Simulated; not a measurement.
# Ti12CO: the cost of one run

Method: DFT PBE, scalar-relativistic, plane waves, PAW.

2 further runs of the same task are left out: 2 set aside as unsound or not needed. Runs told in other sessions of the task aren't counted.

## (1) Starting point

Symmetry: Fm-3m, No. 225, cubic system. Conventional cell: a = 4.112 Å, b = 4.112 Å, c = 4.112 Å, α = 90.00°, β = 90.00°, γ = 90.00°. Ti (site symmetry m-3m) is surrounded by 12 Ti at 2.91 Å.

As a file:

```
Ti
1.0
     0.00000    2.05594    2.05594
     2.05594    0.00000    2.05594
     2.05594    2.05594    0.00000
Ti
1
Cartesian
  0.0000 0.0000 0.0000
```

This cell was relaxed beforehand with the same method: volume 17.38 Å³/atom, gap on the mesh none (metal).

## (3) The grid

Atoms count from 1 in the order of the input.

CO stands on one site of a rigid substrate at a fixed height and bond length while its axis is turned; the height is held at 1.21 Å.

- tilt of the C13-O14 axis from the surface normal: 7 values from 0 to 90 °
- azimuth of the C13-O14 axis from the first surface vector: 12 values from 0 to 330 °, periodic

Nothing else is relaxed. Points are written as (first, second).

(The set-up runs are not shown.)

## (4) Point (0°, 0°)

input.yaml

```yaml
crystal:
  lattice:
    - [5.8150893858, 0.0, 0.0]
    - [0.0, 5.8150893858, 0.0]
    - [0.0, 0.0, 21.805982752]
  atoms:
    - { symbol: Ti, position: [0.25, 0.25, 0.1834358967] }
    - { symbol: Ti, position: [0.25, 0.75, 0.1834358967] }
    - { symbol: Ti, position: [0.75, 0.25, 0.1834358967] }
    - { symbol: Ti, position: [0.75, 0.75, 0.1834358967] }
    - { symbol: Ti, position: [0.0, 0.0, 0.2707039498] }
    - { symbol: Ti, position: [0.0, 0.5, 0.2707039498] }
    - { symbol: Ti, position: [0.5, 0.0, 0.2707039498] }
    - { symbol: Ti, position: [0.5, 0.5, 0.2707039498] }
    - { symbol: Ti, position: [0.25, 0.25, 0.3579743615] }
    - { symbol: Ti, position: [0.25, 0.75, 0.3579743615] }
    - { symbol: Ti, position: [0.75, 0.25, 0.3579743615] }
    - { symbol: Ti, position: [0.75, 0.75, 0.3579743615] }
    - { symbol: C, position: [0.0, 0.0, 0.4134637202] }
    - { symbol: O, position: [0.0, 0.0, 0.4666601303] }
basis:
  ecutwfc: 420
kpoints:
  mp_grid: { grid: [5, 5, 1] }
hamiltonian:
  xc: pbe
  pseudopotentials: { kind: paw, paw: { folder: soft_1 } }
scf:
  occupations: { method: gaussian, width: 0.1 }
output:
  forces: true
  eigenvalues: true
efield:
  axis: 3
  dipole_correction: true
  ramp_width: 0.04
```

Launch:

```
dft run input.yaml --threads 2 --pin off --max-ram 6144MiB --backend cpu --events-out ev --progress --plain --runs-dir out
```

Q: Estimate wall time and peak memory on 2 threads of Arm Neoverse V1, shared host.

About 49 s, with a peak of 1.1 GiB.
